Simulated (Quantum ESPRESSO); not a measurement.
# TeAs (Fm-3m) in Quantum ESPRESSO: further runs, part 2 of 2

Quantum ESPRESSO 7.5.

## 4. Relaxation of cell and atoms, PBEsol+D3(BJ)

The input, run.py:

```python
import numpy as np
from ase.calculators.espresso import Espresso, EspressoProfile
import spglib
from ase import Atoms
from ase.io import read

atoms = read('TeAs.cif')
cell, pos, num = spglib.standardize_cell((atoms.cell[:], atoms.get_scaled_positions(), atoms.numbers), to_primitive=True, symprec=1e-4)
atoms = Atoms(numbers=num, cell=cell, scaled_positions=pos, pbc=True)

input_data = {
    'control': {'calculation': 'scf', 'prefix': 'pwscf', 'outdir': './tmp', 'tprnfor': True, 'tstress': True, 'disk_io': 'low'},
    'system': {'ecutwfc': 45.0, 'ecutrho': 360.0, 'nbnd': 11, 'occupations': 'smearing', 'smearing': 'fd', 'degauss': 0.00367493, 'vdw_corr': 'grimme-d3', 'dftd3_version': 4},
    'electrons': {'conv_thr': 4e-10, 'electron_maxstep': 120, 'mixing_beta': 0.5},
}
pseudopotentials = {'Te': 'te_pbesol_v1.uspp.F.UPF', 'As': 'as_pbesol_v1.uspp.F.UPF'}
profile = EspressoProfile(command='mpirun -n 2 pw.x -nk 2', pseudo_dir='pseudo')
dft = Espresso(profile=profile, input_data=input_data, pseudopotentials=pseudopotentials, kpts=(8, 8, 8), koffset=(0, 0, 0))
atoms.calc = dft

from ase.optimize import FIRE
from ase.filters import FrechetCellFilter
done = FIRE(FrechetCellFilter(atoms), trajectory='opt.traj').run(fmax=0.02, steps=30)
print('converged', done)
print('cell (A)', np.round(atoms.cell.cellpar(), 5))
print(f'energy {atoms.get_potential_energy():.8f} eV')
print('forces (eV/A)')
print(np.round(atoms.get_forces(), 6))
print('stress (eV/A^3, Voigt)')
print(np.round(atoms.get_stress(), 8))
print(f'Fermi level {dft.get_fermi_level():.4f} eV')
```

TeAs.cif is that of step 3.

Started as:

```
OMP_NUM_THREADS=1 python run.py
```

Results (log left out):

```
Free energy                            : -904.3531 eV
Relaxed volume                         : 24.25 Å³/atom
Relaxed cell                           : a = 4.093 Å, b = 4.093 Å, c = 4.093 Å, α = 60.00°, β = 60.00°, γ = 60.00°
Space group after relaxing (to 0.05 Å) : Fm-3m (No. 225)
Energy gained by relaxing              : 31.8 meV/atom
Ionic steps                            : 12
Pressure after relaxing                : 0.0 GPa
Band gap on the k mesh                 : none (metal or under the smearing width)
```

Step by step:
| step | energy change (eV) | largest force (eV/Å) | pressure (GPa) | volume (Å³) |
| --- | --- | --- | --- | --- |
| 1 | 0.0000 | 0.0000 | -5.03 | 52.27 |
| 2 | -0.0187 | 0.0000 | -4.33 | 51.63 |
| 3 | -0.0450 | 0.0000 | -2.91 | 50.47 |
| 4 | -0.0623 | 0.0000 | -0.82 | 49.00 |
| 5 | -0.0583 | 0.0000 | 1.70 | 47.48 |
| 6 | -0.0588 | 0.0000 | 1.62 | 47.52 |
| 7 | -0.0596 | 0.0000 | 1.46 | 47.61 |
| 8 | -0.0607 | 0.0000 | 1.24 | 47.74 |
| 9 | -0.0619 | 0.0000 | 0.96 | 47.90 |
| 10 | -0.0628 | 0.0000 | 0.64 | 48.08 |
| 11 | -0.0634 | 0.0000 | 0.30 | 48.29 |
| 12 | -0.0636 | 0.0000 | -0.05 | 48.50 |

Final structure:
```yaml
crystal:
  lattice:
    - [0.00000, 2.89451, 2.89451]
    - [2.89451, 0.00000, 2.89451]
    - [2.89451, 2.89451, 0.00000]
  atoms:
    - { symbol: Te, position: [0.50000, 0.50000, 0.50000] }
    - { symbol: As, position: [0.00000, 0.00000, 0.00000] }
```

Levels at points of the mesh, in eV from the Fermi level:
```
             k point  band 1  band 2  band 3  band 4  band 5  band 6  band 7  band 8  band 9  band 10
  (0.00, 0.00, 0.00)  -14.80   -6.62   -2.67   -2.67   -2.67    2.65    2.65    2.65    4.77     4.77
 (0.00, 0.00, -0.50)  -12.19  -11.62   -1.79   -1.79   -1.38   -1.38   -1.18   -0.49    8.68     9.29
(0.00, -0.50, -0.50)  -12.26   -9.51   -6.99   -4.74   -4.74    1.74    4.60    4.60    6.41     9.54
```

Caveat: pairwise dispersion overbinds metals, which lowers pressure and volume.

## 5. Relaxation of cell and atoms, PBEsol+rVV10

run.py: that of step 4 with these lines changed.

```diff
@@ -12,3 +12,3 @@
     'control': {'calculation': 'scf', 'prefix': 'pwscf', 'outdir': './tmp', 'tprnfor': True, 'tstress': True, 'disk_io': 'low'},
-    'system': {'ecutwfc': 45.0, 'ecutrho': 360.0, 'nbnd': 11, 'occupations': 'smearing', 'smearing': 'fd', 'degauss': 0.00367493, 'vdw_corr': 'grimme-d3', 'dftd3_version': 4},
+    'system': {'ecutwfc': 45.0, 'ecutrho': 360.0, 'nbnd': 11, 'input_dft': 'sla+pw+psx+psc+vv10', 'occupations': 'smearing', 'smearing': 'fd', 'degauss': 0.00367493},
     'electrons': {'conv_thr': 4e-10, 'electron_maxstep': 120, 'mixing_beta': 0.5},
@@ -20,5 +20,5 @@
 
-from ase.optimize import FIRE
+from ase.optimize import LBFGS
 from ase.filters import FrechetCellFilter
-done = FIRE(FrechetCellFilter(atoms), trajectory='opt.traj').run(fmax=0.02, steps=30)
+done = LBFGS(FrechetCellFilter(atoms), trajectory='opt.traj').run(fmax=0.02, steps=30)
 print('converged', done)
```

TeAs.cif is that of step 4.

Started as:

```
OMP_NUM_THREADS=1 python run.py
```

It converged, with:

- Free energy: -901.5540 eV
- Relaxed volume: 24.40 Å³/atom
- Relaxed cell: a = 4.102 Å, b = 4.102 Å, c = 4.102 Å, α = 60.00°, β = 60.00°, γ = 60.00°
- Space group after relaxing (to 0.05 Å): Fm-3m (No. 225)
- Energy gained by relaxing: 27.2 meV/atom
- Ionic steps: 4
- Pressure after relaxing: 0.0 GPa
- Band gap on the k mesh: none (metal or under the smearing width)

The path:
```tsv
step	energy change (eV)	largest force (eV/Å)	pressure (GPa)	volume (Å³)
1	0.0000	0.0000	-4.73	52.27
2	-0.0226	0.0000	-3.72	51.42
3	-0.0542	0.0000	0.36	48.57
4	-0.0544	0.0000	-0.02	48.80
```

Final structure:
```
Te As
1.0
     0.00000    2.90045    2.90045
     2.90045    0.00000    2.90045
     2.90045    2.90045    0.00000
Te As
1 1
Direct
  0.50000 0.50000 0.50000
  0.00000 0.00000 0.00000
```

Levels at points of the mesh, in eV from the Fermi level:
| k point | band 1 | band 2 | band 3 | band 4 | band 5 | band 6 | band 7 | band 8 | band 9 | band 10 |
| --- | --- | --- | --- | --- | --- | --- | --- | --- | --- | --- |
| (0.00, 0.00, 0.00) | -14.73 | -6.61 | -2.64 | -2.64 | -2.64 | 2.65 | 2.65 | 2.65 | 4.73 | 4.73 |
| (0.00, 0.00, -0.50) | -12.14 | -11.57 | -1.76 | -1.76 | -1.36 | -1.36 | -1.20 | -0.51 | 8.58 | 9.19 |
| (0.00, -0.50, -0.50) | -12.20 | -9.47 | -6.96 | -4.70 | -4.70 | 1.68 | 4.59 | 4.59 | 6.39 | 9.54 |

Caveat: rVV10's parameter b was fitted to another functional; pairwise dispersion overbinds metals, which lowers pressure and volume. The run has no spin-orbit coupling, so splittings on Te are missing.

## 6. Relaxation of cell and atoms, PBEsol+D4

run.py: that of step 5 with these lines changed.

```diff
@@ -12,3 +12,3 @@
     'control': {'calculation': 'scf', 'prefix': 'pwscf', 'outdir': './tmp', 'tprnfor': True, 'tstress': True, 'disk_io': 'low'},
-    'system': {'ecutwfc': 45.0, 'ecutrho': 360.0, 'nbnd': 11, 'input_dft': 'sla+pw+psx+psc+vv10', 'occupations': 'smearing', 'smearing': 'fd', 'degauss': 0.00367493},
+    'system': {'ecutwfc': 45.0, 'ecutrho': 360.0, 'nbnd': 11, 'occupations': 'smearing', 'smearing': 'fd', 'degauss': 0.00367493},
     'electrons': {'conv_thr': 4e-10, 'electron_maxstep': 120, 'mixing_beta': 0.5},
@@ -18,3 +18,6 @@
 dft = Espresso(profile=profile, input_data=input_data, pseudopotentials=pseudopotentials, kpts=(8, 8, 8), koffset=(0, 0, 0))
-atoms.calc = dft
+from ase.calculators.mixing import SumCalculator
+from dftd4.ase import DFTD4
+d4 = DFTD4(method='pbesol')
+atoms.calc = SumCalculator([dft, d4])
 
@@ -31 +34,3 @@
 print(f'Fermi level {dft.get_fermi_level():.4f} eV')
+print(f'D4 part {d4.get_potential_energy(atoms):.8f} eV')
+atoms.write('final.traj')
```

TeAs.cif is that of step 5.

Potentials or basis: GBRV 1.5 PBEsol.

Started as:

```
OMP_NUM_THREADS=1 python run.py
```

The log of the run:

```text
Step          Energy          fmax
LBFGS:    0     -904.073089        0.714975
LBFGS:    1     -904.092570        0.558630
LBFGS:    2     -904.121006        0.049708
LBFGS:    3     -904.121228        0.002965
converged True
cell (A) [ 4.10615  4.10615  4.10615 60.      60.      60.     ]
energy -904.12122753 eV
forces (eV/A)
[[-0. -0. -0.]
 [ 0.  0. -0.]]
stress (eV/A^3, Voigt)
[1.2113e-04 1.2113e-04 1.2113e-04 1.0000e-08 1.0000e-08 1.0000e-08]
Fermi level 8.0417 eV
D4 part -0.58802924 eV
```

espresso.pwi:

```text
&CONTROL
   calculation      = 'scf'
   tstress          = .true.
   tprnfor          = .true.
   outdir           = './tmp'
   prefix           = 'pwscf'
   disk_io          = 'low'
   pseudo_dir       = 'pseudo'
/
&SYSTEM
   nbnd             = 11
   ecutwfc          = 45.0
   ecutrho          = 360.0
   occupations      = 'smearing'
   degauss          = 0.00367493
   smearing         = 'fd'
   ntyp             = 2
   nat              = 2
   ibrav            = 0
/
&ELECTRONS
   electron_maxstep = 120
   conv_thr         = 4e-10
   mixing_beta      = 0.5
/
&IONS
/
&CELL
/
&FCP
/
&RISM
/
ATOMIC_SPECIES
Te 127.6 te_pbesol_v1.uspp.F.UPF
As 74.921595 as_pbesol_v1.uspp.F.UPF

K_POINTS automatic
8 8 8  0 0 0

CELL_PARAMETERS angstrom
-0.00000009368264 2.90348764026838 2.90348764026838
2.90348764026838 -0.00000009368264 2.90348764026838
2.90348764026838 2.90348764026838 -0.00000009368264

ATOMIC_POSITIONS angstrom
Te 2.9034875934 2.9034875934 2.9034875934  
As -0.0000000000 0.0000000000 0.0000000000
```

espresso.pwo:

```text
This program is part of the open-source Quantum ESPRESSO suite
     for quantum simulation of materials; please cite
         "P. Giannozzi et al., J. Phys.:Condens. Matter 21 395502 (2009);
         "P. Giannozzi et al., J. Phys.:Condens. Matter 29 465901 (2017);
         "P. Giannozzi et al., J. Chem. Phys. 152 154105 (2020);
     in publications or presentations arising from this work. More details at

Warning: card &CELL ignored
Warning: card &FCP ignored
Warning: card &RISM ignored

     Message from routine setup:
     using ibrav=0 with symmetry is DISCOURAGED, use correct ibrav instead

     K-points division:     npool     =       2
     Subspace diagonalization in iterative solution of the eigenvalue problem:
     a serial algorithm will be used
[... 335 lines left out ...]
     smearing contrib. (-TS)   =      -0.00070028 Ry
     internal energy E=F+TS    =     -66.40777073 Ry

     The total energy is F=E-TS. E is the sum of the following terms:
     one-electron contribution =       9.42243772 Ry
     hartree contribution      =       1.23563127 Ry
     xc contribution           =     -45.62121101 Ry
     ewald contribution        =     -31.44462870 Ry

     convergence has been achieved in   9 iterations

     Forces acting on atoms (cartesian axes, Ry/au):

     atom    1 type  1   force =    -0.00000000   -0.00000000    0.00000000
     atom    2 type  2   force =     0.00000000    0.00000000    0.00000000

     Total force =     0.000000     Total SCF correction =     0.000000

     Computing stress (Cartesian axis) and pressure

          total   stress  (Ry/bohr**3)                   (kbar)     P=       17.89
   0.00012163   0.00000000   0.00000000           17.89        0.00        0.00
   0.00000000   0.00012163   0.00000000            0.00       17.89        0.00
   0.00000000   0.00000000   0.00012163            0.00        0.00       17.89

=------------------------------------------------------------------------------=
   JOB DONE.
=------------------------------------------------------------------------------=
```

Results:

```
Free energy                            : -904.1213 eV
Relaxed volume                         : 24.48 Å³/atom
Relaxed cell                           : a = 4.106 Å, b = 4.106 Å, c = 4.106 Å, α = 60.00°, β = 60.00°, γ = 60.00°
Space group after relaxing (to 0.05 Å) : Fm-3m (No. 225)
Energy gained by relaxing              : 24.1 meV/atom
Ionic steps                            : 4
Pressure after relaxing                : 0.0 GPa
Band gap on the k mesh                 : none (metal or under the smearing width)
Dispersion energy per atom             : -0.294 eV
```

Step by step:
```
step  energy change (eV)  largest force (eV/Å)  pressure (GPa)  volume (Å³)
   1              0.0000                0.0000           -4.38        52.27
   2             -0.0195                0.0000           -3.48        51.48
   3             -0.0479                0.0000            0.33        48.74
   4             -0.0481                0.0000           -0.02        48.95
```

Final structure:
```cif
data_structure
_symmetry_space_group_name_H-M 'P 1'
_symmetry_Int_Tables_number 1
_cell_length_a 4.1062
_cell_length_b 4.1062
_cell_length_c 4.1062
_cell_angle_alpha 60.000
_cell_angle_beta 60.000
_cell_angle_gamma 60.000
_cell_volume 48.95
loop_
_atom_site_label
_atom_site_type_symbol
_atom_site_fract_x
_atom_site_fract_y
_atom_site_fract_z
_atom_site_occupancy
Te1 Te 0.50000 0.50000 0.50000 1
As1 As 0.00000 0.00000 0.00000 1
```

Levels at points of the mesh, in eV from the Fermi level:
| k point | band 2 | band 3 | band 4 | band 5 | band 6 | band 7 | band 8 | band 9 |
| --- | --- | --- | --- | --- | --- | --- | --- | --- |
| (0.00, 0.00, 0.00) | -6.67 | -2.64 | -2.64 | -2.64 | 2.63 | 2.63 | 2.63 | 4.79 |
| (0.00, 0.00, -0.50) | -11.57 | -1.76 | -1.76 | -1.36 | -1.36 | -1.18 | -0.49 | 8.65 |
| (0.00, -0.50, -0.50) | -9.50 | -6.91 | -4.68 | -4.68 | 1.79 | 4.54 | 4.54 | 6.33 |

Caveat: pairwise dispersion overbinds metals, which lowers pressure and volume. The run has no spin-orbit coupling, so splittings on Te are missing.

## 7. Summary

| level | ASE optimiser | rVV10 parameter b | dispersion computed by | gap on the mesh (eV) | pressure (GPa) | relaxed volume (Å³/atom) |
| --- | --- | --- | --- | --- | --- | --- |
| PBEsol | BFGS | - | - | none | 0.1 | 25.01 |
| PBEsol+D3 | BFGS | - | - | none | 0.0 | 24.78 |
| PBEsol+D3(BJ) | FIRE | - | - | none | 0.0 | 24.25 |
| PBEsol+rVV10 | LBFGS | 6.3 | - | none | 0.0 | 24.40 |
| PBEsol+D4 | LBFGS | - | dftd4 4.3.1 through ASE | none | 0.0 | 24.48 |

Alike in all rows: task relaxation of cell and atoms; potentials or basis GBRV 1.5 PBEsol; no spin polarisation; cell relaxed; k mesh 8 × 8 × 8; cutoff (eV) 612; smearing fermi-dirac 0.05 eV.

Caveats: pairwise dispersion overbinds metals, which lowers pressure and volume (some runs); rVV10's parameter b was fitted to another functional (some runs).

Absolute energies hang on the potentials; compare differences alone.
